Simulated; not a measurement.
# C4H6O2Sn: one molecule under many settings

Aim: run C4H6O2Sn under a spread of inputs, and see what each costs and gives.

Program: an electronic-structure code, Gaussian basis. Level of theory: the settings change from run to run. These are calculated values, not measurements.

## 1. The geometry

The geometry comes from an earlier relaxation with PBE0-D4 in a triple-zeta def2 set; it is a stationary point, not always the lowest conformer. Sn takes a core potential in def2 sets; no spin-orbit term is included.

SMILES `[CH3][Sn-]1[O]C=CC=[O+]1`, 13 atoms, charge 0, spin multiplicity 1.

Atoms are counted from 1 here; the program's logs count them from 0.

Bond lengths: C1–Sn2 2.188 Å, C1–H8 1.092 Å, C1–H9 1.094 Å, C1–H10 1.094 Å, Sn2–O3 2.190 Å, Sn2–O7 2.190 Å, O3–C4 1.259 Å, C4–C5 1.393 Å, C4–H11 1.098 Å, C5–C6 1.393 Å, C5–H12 1.082 Å, C6–O7 1.259 Å, C6–H13 1.098 Å. Angles: Sn2–C1–H8 111.0°, Sn2–C1–H9 110.1°, Sn2–C1–H10 110.1°, H8–C1–H9 108.8°, H8–C1–H10 108.8°, H9–C1–H10 108.1°, C1–Sn2–O3 89.9°, C1–Sn2–O7 89.9°, O3–Sn2–O7 84.6°, Sn2–O3–C4 126.0°, O3–C4–C5 128.2°, O3–C4–H11 115.2°, C5–C4–H11 116.5°, C4–C5–C6 125.2°, C4–C5–H12 117.4°, C6–C5–H12 117.4°, C5–C6–O7 128.2°, C5–C6–H13 116.5° and more.

## 2. revPBE/def2-mTZVPP

Options: charge -1, multiplicity 2, D4 dispersion.

Contents of in.yaml:

```yaml
crystal:
  periodic: [false, false, false]
  atoms:
    - {symbol: C, position_ang: [-0.114144, -0.860995, 2.053353]}
    - {symbol: Sn, position_ang: [1.671886, 0.061787, 1.190446]}
    - {symbol: O, position_ang: [1.281262, -0.963195, -0.705448]}
    - {symbol: C, position_ang: [0.413379, -0.636461, -1.557522]}
    - {symbol: C, position_ang: [-0.379228, 0.508547, -1.584858]}
    - {symbol: C, position_ang: [-0.297791, 1.562534, -0.677938]}
    - {symbol: O, position_ang: [0.433716, 1.657411, 0.342796]}
    - {symbol: H, position_ang: [-0.944370, -0.846116, 1.343878]}
    - {symbol: H, position_ang: [-0.414606, -0.324156, 2.957389]}
    - {symbol: H, position_ang: [0.094781, -1.898541, 2.328306]}
    - {symbol: H, position_ang: [0.283478, -1.343363, -2.388028]}
    - {symbol: H, position_ang: [-1.070330, 0.615104, -2.410031]}
    - {symbol: H, position_ang: [-0.937735, 2.432543, -0.877640]}
basis:
  gaussian: {orbitals: def2-mTZVPP}
total_charge: -1
magnetization: {spin_polarized: true, initial_magnetization: 1}
hamiltonian: {xc: {name: revPBE}, dispersion: d4}
output: {forces: true}
```

The run is started by

```
$ dft run in.yaml --threads 4 --pin off --events-out ev --progress --plain --max-ram 11315MiB
```

Output (excerpt; [...] marks lines left out):

```text
Functional definition: revPBE
  name "revPBE"
  cite "Zhang & Yang, Phys. Rev. Lett. 80, 890 (1998) doi:10.1103/PhysRevLett.80.890"
  cite "Perdew, Burke & Ernzerhof, Phys. Rev. Lett. 77, 3865 (1996) doi:10.1103/PhysRevLett.77.3865"
[...]
1763 factors; their error is unknown
[...]
mean field -14173.68931060 eV, -520.8734748930 hartree, gradient 1.7e-5 eV, S^2 0.756182; 5 other end points of the search recorded, 0 dependent functions left out
[...]
reference -14173.68937316 eV, -520.8734771918 hartree; 35, 34 occupied and 155, 156 virtual orbitals, 1763 factors
Total energy: -14174.91469621 eV, -520.9185069833 hartree
Atom 0 at    -0.114144    -0.860995     2.053353 Å, force    -0.328595    -0.224409     0.295788 eV/Å
Atom 1 at     1.671886     0.061787     1.190446 Å, force     0.161728     0.125241    -0.182580 eV/Å
Atom 2 at     1.281262    -0.963195    -0.705448 Å, force     3.176814    -1.017185     2.337815 eV/Å
Atom 3 at     0.413379    -0.636461    -1.557522 Å, force    -2.367072     0.474106    -2.441163 eV/Å
Atom 4 at    -0.379228     0.508547    -1.584858 Å, force     0.062110     0.030267    -0.025157 eV/Å
Atom 5 at    -0.297791     1.562534    -0.677938 Å, force    -2.232625     0.057735    -2.607757 eV/Å
Atom 6 at     0.433716     1.657411     0.342796 Å, force     2.609363     0.737449     3.039848 eV/Å
Atom 7 at    -0.944370    -0.846116     1.343878 Å, force    -0.125342     0.054906    -0.238872 eV/Å
Atom 8 at    -0.414606    -0.324156     2.957389 Å, force    -0.138138     0.132579     0.277011 eV/Å
Atom 9 at     0.094781    -1.898541     2.328306 Å, force     0.009346    -0.322982     0.094979 eV/Å
Atom 10 at     0.283478    -1.343363    -2.388028 Å, force    -0.175081    -0.359060    -0.247613 eV/Å
Atom 11 at    -1.070330     0.615104    -2.410031 Å, force    -0.272131     0.035430    -0.308605 eV/Å
Atom 12 at    -0.937735     2.432543    -0.877640 Å, force    -0.380378     0.275922     0.006306 eV/Å
Dipole moment:     0.167657    -0.100894     0.387803 e Å
```

Run time: 8.5 s. Hardware: 4 threads of Arm Neoverse V2, shared host; peak memory 0.39 GiB.

Largest force 4.073 eV/Å, ⟨S²⟩ 0.756.

## 3. B3LYP/STO-3G

This run has atoms shaken by 0.08 Å, a grid of angular degree 47.

Contents of in.yaml:

```yaml
crystal:
  periodic: [false, false, false]
  atoms:
    - {symbol: C, position_ang: [-0.109492, -0.813268, 2.098863]}
    - {symbol: Sn, position_ang: [1.693847, 0.151513, 1.310654]}
    - {symbol: O, position_ang: [1.273542, -0.935818, -0.723010]}
    - {symbol: C, position_ang: [0.334501, -0.563332, -1.572039]}
    - {symbol: C, position_ang: [-0.384451, 0.506211, -1.556612]}
    - {symbol: C, position_ang: [-0.163900, 1.517950, -0.664311]}
    - {symbol: O, position_ang: [0.424610, 1.601475, 0.324899]}
    - {symbol: H, position_ang: [-0.912894, -0.930155, 1.486824]}
    - {symbol: H, position_ang: [-0.347687, -0.327741, 3.021816]}
    - {symbol: H, position_ang: [0.307164, -1.852134, 2.386911]}
    - {symbol: H, position_ang: [0.275454, -1.320950, -2.338277]}
    - {symbol: H, position_ang: [-1.054361, 0.565998, -2.428450]}
    - {symbol: H, position_ang: [-1.014087, 2.366030, -0.869452]}
basis:
  gaussian: {orbitals: STO-3G, final_grid: {core_spheres: 20, valence_spheres: 16, degree: 47}}
hamiltonian: {xc: {name: B3LYP}}
output: {forces: true}
```

Launched as before.

Output (excerpt; [...] marks lines left out):

```text
Functional definition: B3LYP
  name "B3LYP"
  cite "Stephens, Devlin, Chabalowski & Frisch, J. Phys. Chem. 98, 11623 (1994) doi:10.1021/j100096a001"
  cite "Becke, Phys. Rev. A 38, 3098 (1988) doi:10.1103/PhysRevA.38.3098"
  cite "Lee, Yang & Parr, Phys. Rev. B 37, 785 (1988) doi:10.1103/PhysRevB.37.785"
  cite "Vosko, Wilk & Nusair, Can. J. Phys. 58, 1200 (1980) doi:10.1139/p80-159"
[...]
885 factors; integrals over basis functions are off by at most 3.1e-5 eV
[...]
mean field -170554.02335912 eV, -6267.7447527786 hartree, gradient 3.2e-5 eV, S^2 0.000000; 0 other end points of the search recorded, 0 dependent functions left out
[...]
reference -170554.02359793 eV, -6267.7447615546 hartree; 48, 48 occupied and 15, 15 virtual orbitals, 885 factors
Total energy: -170554.02359793 eV, -6267.7447615546 hartree
[...]
Atom 3 at     0.334501    -0.563332    -1.572039 Å, force     5.375928    -6.433555     1.445212 eV/Å
Atom 4 at    -0.384451     0.506211    -1.556612 Å, force    -4.107684     2.915491    -3.627318 eV/Å
Atom 5 at    -0.163900     1.517950    -0.664311 Å, force   -11.618730     3.608411   -10.499417 eV/Å
Atom 6 at     0.424610     1.601475     0.324899 Å, force     8.834112     0.638995    13.153961 eV/Å
Atom 7 at    -0.912894    -0.930155     1.486824 Å, force    -3.124653    -0.309327    -2.286777 eV/Å
Atom 8 at    -0.347687    -0.327741     3.021816 Å, force    -0.746537     0.380902     0.905959 eV/Å
Atom 9 at     0.307164    -1.852134     2.386911 Å, force    -1.171225     1.572904    -0.419681 eV/Å
Atom 10 at     0.275454    -1.320950    -2.338277 Å, force    -0.766005    -0.669089    -1.478869 eV/Å
Atom 11 at    -1.054361     0.565998    -2.428450 Å, force    -0.139106     0.890640     0.668641 eV/Å
Atom 12 at    -1.014087     2.366030    -0.869452 Å, force     2.130496    -0.936158     0.329494 eV/Å
Dipole moment:    -0.077467     0.121294    -0.112176 e Å
```

Run time: 2.2 s. Hardware: 4 threads of Arm Neoverse V2, shared host.

Largest force 16.070 eV/Å, dipole 0.88 D.

## 4. LC-wPBE/def2-TZVP

Options: multiplicity 3.

Contents of in.yaml:

```yaml
crystal:
  periodic: [false, false, false]
  atoms:
    - {symbol: C, position_ang: [-0.114144, -0.860995, 2.053353]}
    - {symbol: Sn, position_ang: [1.671886, 0.061787, 1.190446]}
    - {symbol: O, position_ang: [1.281262, -0.963195, -0.705448]}
    - {symbol: C, position_ang: [0.413379, -0.636461, -1.557522]}
    - {symbol: C, position_ang: [-0.379228, 0.508547, -1.584858]}
    - {symbol: C, position_ang: [-0.297791, 1.562534, -0.677938]}
    - {symbol: O, position_ang: [0.433716, 1.657411, 0.342796]}
    - {symbol: H, position_ang: [-0.944370, -0.846116, 1.343878]}
    - {symbol: H, position_ang: [-0.414606, -0.324156, 2.957389]}
    - {symbol: H, position_ang: [0.094781, -1.898541, 2.328306]}
    - {symbol: H, position_ang: [0.283478, -1.343363, -2.388028]}
    - {symbol: H, position_ang: [-1.070330, 0.615104, -2.410031]}
    - {symbol: H, position_ang: [-0.937735, 2.432543, -0.877640]}
basis:
  gaussian: {orbitals: def2-TZVP}
magnetization: {spin_polarized: true, initial_magnetization: 2}
hamiltonian: {xc: {name: LC-wPBE}}
output: {forces: true}
```

The command is unchanged.

Output (excerpt; [...] marks lines left out):

```text
Functional definition: LC-wPBE
  name "LC-wPBE"
  cite "Vydrov & Scuseria, J. Chem. Phys. 125, 234109 (2006) doi:10.1063/1.2409292"
  cite "Heyd & Scuseria, J. Chem. Phys. 120, 7274 (2004) doi:10.1063/1.1668634"
  cite "Ernzerhof & Perdew, J. Chem. Phys. 109, 3313 (1998) doi:10.1063/1.476928"
  cite "Perdew, Burke & Ernzerhof, Phys. Rev. Lett. 77, 3865 (1996) doi:10.1103/PhysRevLett.77.3865"
  parent pbe
[...]
1674 factors; their error is unknown
531 factors; integrals over basis functions are off by at most 1.8e-5 eV
[...]
mean field -14167.57633726 eV, -520.6488272661 hartree, gradient 1.9e-5 eV, S^2 2.009039; 2 other end points of the search recorded, 0 dependent functions left out
[...]
reference -14167.57633727 eV, -520.6488272664 hartree; 35, 33 occupied and 237, 239 virtual orbitals, 1674 factors
Total energy: -14167.57633727 eV, -520.6488272664 hartree
[...]
Atom 3 at     0.413379    -0.636461    -1.557522 Å, force    -0.806216    -1.496783    -2.369630 eV/Å
Atom 4 at    -0.379228     0.508547    -1.584858 Å, force     0.306445     0.038242     0.152463 eV/Å
Atom 5 at    -0.297791     1.562534    -0.677938 Å, force    -1.923414     1.956973    -0.988157 eV/Å
Atom 6 at     0.433716     1.657411     0.342796 Å, force     1.479764    -0.729918     1.647740 eV/Å
Atom 7 at    -0.944370    -0.846116     1.343878 Å, force     0.074424     0.016498     0.018954 eV/Å
Atom 8 at    -0.414606    -0.324156     2.957389 Å, force     0.037443    -0.020053    -0.065632 eV/Å
Atom 9 at     0.094781    -1.898541     2.328306 Å, force     0.007643     0.072321    -0.028795 eV/Å
Atom 10 at     0.283478    -1.343363    -2.388028 Å, force    -0.032346     0.142178     0.115630 eV/Å
Atom 11 at    -1.070330     0.615104    -2.410031 Å, force    -0.089669    -0.024874    -0.010317 eV/Å
Atom 12 at    -0.937735     2.432543    -0.877640 Å, force     0.069447    -0.172342    -0.010251 eV/Å
Dipole moment:    -0.340117     0.000603    -0.276491 e Å
```

It took 14 s on 4 threads of Arm Neoverse V2, shared host; peak memory 0.8 GiB.

Largest force 2.916 eV/Å, dipole 2.11 D, ⟨S²⟩ 2.009.

## 5. B97M-V/def2-TZVP

Options: the search for lower states set to full.

Changes to in.yaml since step 4:

```diff
@@ -18,4 +18,4 @@
   gaussian: {orbitals: def2-TZVP}
-magnetization: {spin_polarized: true, initial_magnetization: 2}
-hamiltonian: {xc: {name: LC-wPBE}}
+hamiltonian: {xc: {name: B97M-V}}
+scf: {lower_state_search: full}
 output: {forces: true}
```

The command is unchanged.

Output (excerpt; [...] marks lines left out):

```text
Functional definition: B97M-V
  name "B97M-V"
  cite "Mardirossian & Head-Gordon, J. Chem. Phys. 142, 074111 (2015) doi:10.1063/1.4907719"
  cite "Becke, J. Chem. Phys. 107, 8554 (1997) doi:10.1063/1.475007"
  cite "Vydrov & Van Voorhis, J. Chem. Phys. 133, 244103 (2010) doi:10.1063/1.3521275"
  # Of w^i u^j: cxij and so on, Table III.
[...]
  gx(w, u) = cx00 + cx01*u + cx02*u^2 + (cx10 + cx11*u)*w
  gss(w, u) = css00 + css02*u^2 + css10*w + (css32*w^3 + css42*w^4)*u^2
  gos(w, u) = cos00 + cos01*u + cos03*u^3 + cos10*w + cos32*w^3*u^2
[...]
      + integral(e_c_pw_mod_opposite_spin*gos(b97_w_opposite, b97_u_opposite)) + vv10(b, c)
1674 factors; their error is unknown
[...]
mean field -14174.37713938 eV, -520.8987521344 hartree, gradient 8.8e-5 eV, S^2 0.000000; 0 other end points of the search recorded, 0 dependent functions left out
[...]
Atom 3 at     0.413379    -0.636461    -1.557522 Å, force    -0.128880    -0.011955    -0.159055 eV/Å
Atom 4 at    -0.379228     0.508547    -1.584858 Å, force    -0.011747     0.006759    -0.026113 eV/Å
Atom 5 at    -0.297791     1.562534    -0.677938 Å, force    -0.146708     0.041292    -0.137405 eV/Å
Atom 6 at     0.433716     1.657411     0.342796 Å, force     0.019981     0.010400     0.031959 eV/Å
Atom 7 at    -0.944370    -0.846116     1.343878 Å, force     0.068102    -0.018082     0.100416 eV/Å
Atom 8 at    -0.414606    -0.324156     2.957389 Å, force     0.003439    -0.096968    -0.107761 eV/Å
Atom 9 at     0.094781    -1.898541     2.328306 Å, force    -0.068737     0.126329    -0.018612 eV/Å
Atom 10 at     0.283478    -1.343363    -2.388028 Å, force     0.010393     0.101979     0.110634 eV/Å
Atom 11 at    -1.070330     0.615104    -2.410031 Å, force     0.115827    -0.016326     0.134462 eV/Å
Atom 12 at    -0.937735     2.432543    -0.877640 Å, force     0.083643    -0.123885     0.020111 eV/Å
Dipole moment:    -0.224442     0.032211    -0.261982 e Å
```

Wall time 19 s (4 threads of Arm Neoverse V2, shared host); peak memory 0.62 GiB.

Largest force 0.205 eV/Å, dipole 1.66 D.

(Continued in part 2 of 2.)
